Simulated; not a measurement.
**Si2Mo (I4/mmm): relaxation of the ions**

Where do the atoms of Si2Mo (I4/mmm) settle in the given cell? The task is a relaxation of the ions, for Si2Mo (I4/mmm).

Program: an electronic-structure code, driven from Python. Level of theory: DFT r2SCAN, plane waves, PAW. These are calculated values, not measurements.

## Step 1: Starting point

It takes space group I4/mmm (No. 139, tetragonal). Conventional cell: a = 3.200 Å, b = 3.200 Å, c = 7.861 Å, α = 90.00°, β = 90.00°, γ = 90.00°. Around Si (site symmetry 4mm) lie 5 Si at 2.61 to 2.63 Å and 5 Mo at 2.62 Å. Mo (site symmetry 4/mmm) is surrounded by 10 Si at 2.62 Å.

No structure file is read: the coordinates are typed or built in the script.

## Step 2: Script

Input file relax_si2mo.py:

```python
import json
import logging
import sys

import dft as az
from ase.data import atomic_numbers
import numpy as np
import spglib

logging.basicConfig(stream=sys.stdout, format='%(levelname)s:%(name)s:%(message)s')
log = logging.getLogger('si2mo')
log.setLevel(logging.INFO)

xtal = (
    az.Lattice.of((-1.6, 1.6, 3.9305), (1.6, -1.6, 3.9305), (1.6, 1.6, -3.9305))
    .atom('Si', (0.333, 0.333, 0.0))
    .atom('Si', (0.667, 0.667, 0.0))
    .atom('Mo', (0.0, 0.0, 0.0))
)

calculation = (
    xtal.calculation()
    .functional('r2scan')
    .basis(600)
    .kpoints(length=18)
    .occupations('fermi_dirac', width=150 * az.meV)
    .relax(force_tolerance=0.005, random_displacement=True, displacement_amplitude=0.03, displacement_seed=663)
)
outcome = calculation.run(threads=1, pin='off', events_out='events.ndjson')
with open('events.ndjson') as stream:
    events = [json.loads(line) for line in stream]
steps = [e['data'] for e in events if e['event'] == 'relax_step']
report = outcome.report
log.info('step   energy (eV)     max comp. (eV/A)  SCF')
for s in steps:
    log.info(f'{s["step"]:4d} {s["lagrangian_ev"]:15.5f} {s["allowed_force_max_ev_ang"]:12.4f} {s["n_scf"]:5d}')

first, last = steps[0], steps[-1]
symbols = [site.symbol for site in outcome.lattice.sites]
log.info(f'energy gained {first["lagrangian_ev"] - last["lagrangian_ev"]:.4f} eV in {len(steps) - 1} steps')

log.info('relaxed fractional positions')
for site in outcome.lattice.sites:
    print(f'  {site.symbol:2s}', ' '.join(f'{v % 1:8.5f}' for v in np.round(site.position_frac, 5)))

fractions = [site.position_frac for site in outcome.lattice.sites]
numbers = [atomic_numbers[s] for s in symbols]
for tolerance in (1e-3, 1e-2, 1e-1):
    print(f'space group at {tolerance} A:', spglib.get_spacegroup((outcome.lattice.cell_ang, fractions, numbers), symprec=tolerance))

moved = np.linalg.norm(np.array(last['positions_ang']) - np.array(first['positions_ang']), axis=1)
print('displacement by atom (A):', ' '.join(f'{s}:{d:.3f}' for s, d in zip(symbols, moved)))

log.info(f'free energy      {report["free_energy_ev"]:.5f} eV')
log.info(f'per atom         {report["free_energy_ev"] / len(outcome.lattice.sites):.5f} eV')
log.info(f'SCF iterations   {report["n_iterations"]}  (converged: {report["converged"]})')
```

## Step 3: The run

Run with:

```bash
$ python relax_si2mo.py
```

What it wrote:

```text
INFO:si2mo:step   energy (eV)     max comp. (eV/A)  SCF
INFO:si2mo:   1     -6247.12980       0.7301     6
INFO:si2mo:   2     -6247.15365       0.1371     4
INFO:si2mo:   3     -6247.15473       0.0073     4
INFO:si2mo:   4     -6247.15474       0.0007     3
INFO:si2mo:energy gained 0.0249 eV in 3 steps
INFO:si2mo:relaxed fractional positions
  Si  0.33921  0.34231  0.01046
  Si  0.66844  0.67161  0.01025
  Mo  0.00383  0.00696  0.01035
space group at 0.001 A: I4/mmm (139)
space group at 0.01 A: I4/mmm (139)
space group at 0.1 A: I4/mmm (139)
displacement by atom (A): Si:0.032 Si:0.040 Mo:0.010
INFO:si2mo:free energy      -6247.15474 eV
INFO:si2mo:per atom         -2082.38491 eV
INFO:si2mo:SCF iterations   2  (converged: True)
```

Wall time 70 s (1 thread of Arm Neoverse V1, shared host); peak memory 0.66 GiB.

Lines on the test bed's own set-up are left out of the output.

## Step 4: Size and end state of the run

From the engine's report, whether the script printed it or not:

```
                                                                  item        value
                                                     SCF cycles in all           19
                                                       k-points solved          148
                                                           plane waves         1323
                                                                 bands           15
                                                     valence electrons           22
                                                      free energy (eV)  -6247.15474
                                                      Fermi level (eV)       15.963
lowest empty less highest filled level on the mesh, by band count (eV)       -0.888
```

## Step 5: Path of the relaxation

Step by step:

| step | energy from step 1 (eV/cell) | largest force component (eV/Å) |
| --- | --- | --- |
| 1 | 0.0000 | 0.7301 |
| 2 | -0.0238 | 0.1371 |
| 3 | -0.0249 | 0.0073 |
| 4 | -0.0249 | 0.0007 |

Step 1 is the start.

## Step 6: The command-line twin

Run from a file, the same calculation prints its log.

Input file input.yaml:

```yaml
crystal:
  lattice:
    - [-1.6, 1.6, 3.9305]
    - [1.6, -1.6, 3.9305]
    - [1.6, 1.6, -3.9305]
  atoms:
    - { symbol: Si, position: [0.333, 0.333, 0.0] }
    - { symbol: Si, position: [0.667, 0.667, 0.0] }
    - { symbol: Mo, position: [0.0, 0.0, 0.0] }
basis:
  ecutwfc: 600.0
kpoints:
  mp_grid: { grid: [6, 6, 8] }
hamiltonian:
  xc: r2scan
scf:
  occupations: { method: fermi_dirac, width: 0.15 }
relax:
  f_tol: 0.005
  random_displacement: { amplitude: 0.03, seed: 663 }
```

Run with:

```bash
$ dft run input.yaml --threads 1 --pin off --max-ram 3072MiB --backend cpu --events-out ev --progress --plain --runs-dir out
```

What it wrote:

```text
Warning: RAYON_NUM_THREADS=1 ignored (pool sized by the plan → 1); use --threads N
The last accepted step is kept in <dir> (removed where the run ends without a failure and the disk answers)
basis.fft_grid_basis auto: the FFT boxes are laid along the combinations [[1, 0, 1], [0, 1, 1], [0, 0, 1]] of the cell's own vectors, 3.200, 3.200 and 4.535 Å long. The dense box has 27×27×40 points. Along the cell's own vectors, as sized, it would have 40×40×40, 2.19 times as many. Of the 16 symmetry operations that the crystal satisfies within crystal.symmetry.tolerance (time reversal apart; of a slab, those that keep its plane) the dense box along the cell's own vectors carries 16, and the one as laid loses 12 of those. basis.fft_grid_basis: typed keeps the cell's own vectors: state it where this run's energies or levels are differenced outside the engine with another run's, or held beside a run that keeps those vectors.
Engine: dft, aarch64-unknown-linux-gnu
Pseudopotentials: kind: paw
Pseudopotential: Si, paw, valence charge 4, recommended cutoff 500 eV (meta_gga), Si.paw
Pseudopotential: Mo, paw, valence charge 14, recommended cutoff 500 eV (meta_gga), Mo.paw
Functional definition: r2SCAN
  parameter k0 = 0.174
  parameter k1 = 0.065
  parameter a1 = 4.9479
  exchange = r2scan_x(k0 = k0, k1 = k1, a1 = a1)
  correlation = r2scan_c
Crystal: 3 atoms, lattice volume = 40.248 Å³
Basis set: ecut = 600 eV, 1323 PW (Γ), FFT grids on a1+a3, a2+a3, a3, exchange–correlation on 108×108×160 points (64 copies of the dense FFT grid, shifted against one another)
Bands: 15, of which v1, the nominal top of the filled ones, is band 11 counted from 1 (10 counted from 0)
Symmetry: 1 space group operations
k-points: 148 of 288 (time reversal used)
Non-local potential: Si, projectors of the file, l = 0: 2, l = 1: 2, l = 2: 2
Non-local potential: Mo, projectors of the file, l = 0: 3, l = 1: 2, l = 2: 2, l = 3: 1
PAW form: soft (Blöchl's): semilocal exchange-correlation on the pseudo side does not see the compensation charge
PAW frozen core: Si, regenerated for the run's functional (the file was generated under x = pbe(κ = 0.804, μ = 0.2195149727645171), c = pbe(β = 0.06672455060314922))
PAW frozen core: Mo, regenerated for the run's functional (the file was generated under x = pbe(κ = 0.804, μ = 0.2195149727645171), c = pbe(β = 0.06672455060314922))
PAW one-centre angular grid: Si, 302 points (default); XC on 160 Gauss nodes
PAW one-centre angular grid: Mo, 590 points (default); XC on 160 Gauss nodes
Initial density: superposition of atomic densities (neutral atoms: chi_scale 0, normalization atom), corrected by the library's trained network
Initial wavefunctions: pseudopotential atomic-orbital guess
Functional: x = r2scan, c = r2scan; τ floored in thin density (d = 2e-4 eV/Å³)
SCF iter   1: F=—  HF=-6247.095670 eV  |F-HF|=—  |Δ(HF+E_count)|=         —  Δρ=8.02e-3  dr2=1.99e-2  dr2_τ=3.25e-2  ethr=1.77e-3  ⟨swp⟩=5.0  Hψ=12205  notcnv=0
preconditioner: auto → Kerker (q_TF=auto, 2.467 Å⁻¹)  [metal: Δε(μ)=0.264 eV  Ē_g=8.222 eV  σ=0.150 eV  W_gap=0.41  n_scr=10 (ndim 8)  ℏωp=21.9 eV  f_vac=0.000  D(μ)=0.30/eV (n_scr^D=0)]
SCF iter   2: F=—  HF=-6247.130643 eV  |F-HF|=—  |Δ(HF+E_count)|=   3.50e-2  Δρ=4.95e-3  dr2=7.72e-3  dr2_τ=1.65e-4  ethr=9.06e-5  ⟨swp⟩=2.0  Hψ=4628  notcnv=0
SCF iter   3: F=—  HF=-6247.129837 eV  |F-HF|=—  |Δ(HF+E_count)|=   8.06e-4  Δρ=8.10e-4  dr2=2.71e-4  dr2_τ=6.81e-5  ethr=3.51e-5  ⟨swp⟩=2.9  Hψ=4046  notcnv=0
SCF iter   4: F=—  HF=-6247.129797 eV  |F-HF|=—  |Δ(HF+E_count)|=   4.02e-5  Δρ=2.28e-4  dr2=1.42e-5  dr2_τ=1.72e-6  ethr=1.23e-6  ⟨swp⟩=2.3  Hψ=3446  notcnv=0
SCF iter   5: F=—  HF=-6247.129804 eV  |F-HF|=—  |Δ(HF+E_count)|=   7.44e-6  Δρ=5.78e-5  dr2=1.95e-6  dr2_τ=1.69e-7  ethr=6.44e-8  ⟨swp⟩=2.0  Hψ=3258  notcnv=0
SCF iter   6: F=-6247.129804 eV  HF=-6247.129804 eV  |F-HF|=2.14e-7  |Δ(HF+E_count)|=   2.19e-7  Δρ=1.92e-5  dr2=1.01e-7  dr2_τ=6.73e-9  ethr=2.84e-9  ⟨swp⟩=4.4  Hψ=7553  notcnv=0
SCF 1 converged in 6 iterations: F = -6247.129804 eV  dr2 = 1.01e-7
relax step   1: F+E_penalty+E_count = -6247.12980443 eV  Δ(F+E_penalty+E_count) = +0.000e0 eV  max|allowed force component| = 7.301e-1 eV/Å  Δτ_max = 0.0000 Å  (6 SCF iters, dr2 threshold 6.25e-7 eV, accepted)
Initial density: handed on by an earlier stage of this run
Initial wavefunctions: those handed on with the density
iter 1 solved again at ethr=2.04e-5 eV; its pass at ethr=3.10e-3 eV (dr2=4.48e-3 eV) is discarded
SCF iter   1: F=—  HF=-6247.150613 eV  |F-HF|=—  |Δ(HF+E_count)|=         —  Δρ=2.48e-3  dr2=4.30e-3  dr2_τ=6.74e-3  ethr=2.04e-5  ⟨swp⟩=2.0  Hψ=9313  notcnv=0
preconditioner: auto → Kerker (q_TF=auto, 2.467 Å⁻¹)  [metal: Δε(μ)=0.204 eV  Ē_g=8.216 eV  σ=0.150 eV  W_gap=0.32  n_scr=10 (ndim 8)  ℏωp=21.9 eV  f_vac=0.000  D(μ)=0.26/eV (n_scr^D=0)]
SCF iter   2: F=—  HF=-6247.153948 eV  |F-HF|=—  |Δ(HF+E_count)|=   3.33e-3  Δρ=1.48e-3  dr2=1.33e-3  dr2_τ=3.78e-5  ethr=1.96e-5  ⟨swp⟩=2.5  Hψ=3884  notcnv=0
SCF iter   3: F=—  HF=-6247.153676 eV  |F-HF|=—  |Δ(HF+E_count)|=   2.72e-4  Δρ=3.80e-4  dr2=1.25e-4  dr2_τ=2.24e-5  ethr=6.06e-6  ⟨swp⟩=2.6  Hψ=3260  notcnv=0
SCF iter   4: F=-6247.153654 eV  HF=-6247.153653 eV  |F-HF|=1.60e-6  |Δ(HF+E_count)|=   2.34e-5  Δρ=9.94e-5  dr2=2.10e-6  dr2_τ=1.21e-7  ethr=1.51e-7  ⟨swp⟩=3.2  Hψ=9219  notcnv=0
SCF 2 converged in 4 iterations: F = -6247.153654 eV  dr2 = 2.10e-6
relax step   2: F+E_penalty+E_count = -6247.15365419 eV  Δ(F+E_penalty+E_count) = -2.385e-2 eV  max|allowed force component| = 1.371e-1 eV/Å  Δτ_max = 0.0322 Å  (4 SCF iters, dr2 threshold 3.33e-5 eV, accepted)
SCF iter   1: F=—  HF=-6247.154610 eV  |F-HF|=—  |Δ(HF+E_count)|=         —  Δρ=6.12e-4  dr2=2.69e-4  dr2_τ=3.22e-4  ethr=1.42e-5  ⟨swp⟩=2.8  Hψ=6527  notcnv=0
preconditioner: auto → Kerker (q_TF=auto, 2.467 Å⁻¹)  [metal: Δε(μ)=0.178 eV  Ē_g=8.222 eV  σ=0.150 eV  W_gap=0.28  n_scr=10 (ndim 8)  ℏωp=21.9 eV  f_vac=0.000  D(μ)=0.25/eV (n_scr^D=0)]
SCF iter   2: F=—  HF=-6247.154751 eV  |F-HF|=—  |Δ(HF+E_count)|=   1.42e-4  Δρ=3.65e-4  dr2=8.74e-5  dr2_τ=2.10e-6  ethr=1.22e-6  ⟨swp⟩=2.0  Hψ=4773  notcnv=0
SCF iter   3: F=—  HF=-6247.154732 eV  |F-HF|=—  |Δ(HF+E_count)|=   1.89e-5  Δρ=1.00e-4  dr2=8.58e-6  dr2_τ=1.57e-6  ethr=3.97e-7  ⟨swp⟩=2.5  Hψ=3241  notcnv=0
SCF iter   4: F=-6247.154731 eV  HF=-6247.154731 eV  |F-HF|=1.84e-7  |Δ(HF+E_count)|=   1.17e-6  Δρ=2.62e-5  dr2=1.61e-7  dr2_τ=8.52e-9  ethr=5.34e-9  ⟨swp⟩=3.1  Hψ=9106  notcnv=0
SCF 3 converged in 4 iterations: F = -6247.154731 eV  dr2 = 1.61e-7
relax step   3: F+E_penalty+E_count = -6247.15473149 eV  Δ(F+E_penalty+E_count) = -1.077e-3 eV  max|allowed force component| = 7.284e-3 eV/Å  Δτ_max = 0.0085 Å  (4 SCF iters, dr2 threshold 1.17e-6 eV, accepted)
SCF iter   1: F=—  HF=-6247.154740 eV  |F-HF|=—  |Δ(HF+E_count)|=         —  Δρ=6.49e-5  dr2=1.91e-6  dr2_τ=1.01e-6  ethr=1.70e-7  ⟨swp⟩=2.1  Hψ=5652  notcnv=0
preconditioner: auto → Kerker (q_TF=auto, 2.467 Å⁻¹)  [metal: Δε(μ)=0.184 eV  Ē_g=8.223 eV  σ=0.150 eV  W_gap=0.29  n_scr=10 (ndim 8)  ℏωp=21.9 eV  f_vac=0.000  D(μ)=0.25/eV (n_scr^D=0)]
SCF iter   2: F=—  HF=-6247.154740 eV  |F-HF|=—  |Δ(HF+E_count)|=   8.38e-9  Δρ=4.27e-5  dr2=7.75e-7  dr2_τ=1.26e-8  ethr=8.66e-9  ⟨swp⟩=2.1  Hψ=4346  notcnv=0
SCF iter   3: F=-6247.154740 eV  HF=-6247.154740 eV  |F-HF|=1.63e-9  |Δ(HF+E_count)|=   4.36e-8  Δρ=6.27e-6  dr2=1.78e-8  dr2_τ=9.89e-9  ethr=1.14e-10  ⟨swp⟩=3.6  Hψ=9345  notcnv=0
SCF 4 converged in 3 iterations: F = -6247.154740 eV  dr2 = 1.78e-8
relax step   4: F+E_penalty+E_count = -6247.15474034 eV  Δ(F+E_penalty+E_count) = -8.849e-6 eV  max|allowed force component| = 6.552e-4 eV/Å  Δτ_max = 0.0009 Å  (3 SCF iters, accepted)
SCF converged after 3 iterations
the last check of whether an eigenvalue changes by more than its tolerance under the output density was not made (final_scf_spared)
Free energy (F): -6247.154740 eV
Harris-Foulkes:  -6247.154740 eV  (|F-HF|=1.63e-9)
Internal energy: -6247.132873 eV  (E = F + TS)
E sigma→0 (E₀):  -6247.143807 eV
Entropy (-TS):   -0.021867 eV (-7.289 meV/atom)
Fermi energy:    15.962734 eV
--- Per-component energies (eV) ---
  E_band       = -61.717712
  E_kinetic    = 530.283029
  E_local      = -1146.835714  (includes V_loc(G=0)·N_el)
  E_nonlocal   = 190.049718
  E_hartree    = 427.949806
  E_xc         = -285.902743
  E_vxc        = -363.024549  (∫ρ·V_xc dr)
  E_paw        = -4256.209588  (= ΣΔE_a)
  E_vpaw       = -149.662003  (= ΣTr[D̂ρ^β])
  E_aug_tail   = 0.000002  (compensation charges beyond the density's cutoff)
  E_vtau       = 21.568000  (kinetic-family band-sum trace: ∫τ·v_τ [+ j·A + Jᵃ·Aᵃ] dr)
  E_ewald      = -1706.093313
  E_core_change = -0.374070  (= ΣΔE_core)
  E_smearing   = -0.021867  (= −TS)
  E_closure    = -0.000000  (closes the sum)
  Σ components = -6247.154740   (vs F -6247.154740, Δ=0.00e0)
--- Forces (eV/Å), atoms counted from 1 ---
  atom   1  Si     0.00063219    -0.00055611     0.00029711
  atom   2  Si    -0.00064321     0.00054319    -0.00026404
  atom   3  Mo     0.00004699     0.00002409    -0.00009264
  max |Σ_I F_I| component: 5.96e-5 eV/Å
--- Relaxed structure (4 steps of the walk, 4 accepted, 0 SCFs on fresh bases) ---
  F+E_penalty+E_count = -6247.15474034 eV   max|allowed force component| = 6.552e-4 eV/Å
  atoms:
    - { symbol: Si, position: [0.3392111120483113, 0.34231285638343256, 0.010461140499622306] }
    - { symbol: Si, position: [0.6684435846078821, 0.6716111404337545, 0.010245276827716561] }
    - { symbol: Mo, position: [0.0038273456103065633, 0.006961957320382236, 0.010352206787464345] }
```

Run time: 58 s. Hardware: 1 thread of Arm Neoverse V1, shared host; peak memory 0.57 GiB.

Script and command line differ by 0.000 meV in the energy.

## Step 7: Results

| quantity | value |
| --- | --- |
| free energy | -6247.1547 eV (-2082.3849 eV/atom) |
| moves of the relaxation | 3 |
| energy gained | 8.3 meV/atom |
| last largest force component | 0.0007 eV/Å |

**Reading.** The relaxation took 3 moves; the largest shift is 0.040 Å, of atom 2 (Si). The script had first distorted the structure, so the gain undoes that, in part or whole. Within 0.02 Å the atoms end in space group I4/mmm, from P1 at the start. The mesh is modest for a metal, so energies can be off by several to tens of meV an atom and pressures by half a GPa or more; differences at equal mesh fare better. Energies along a relaxation are free energies. The first row is the displaced cell, and groups found at tight tolerances show what the force threshold leaves of the kick.
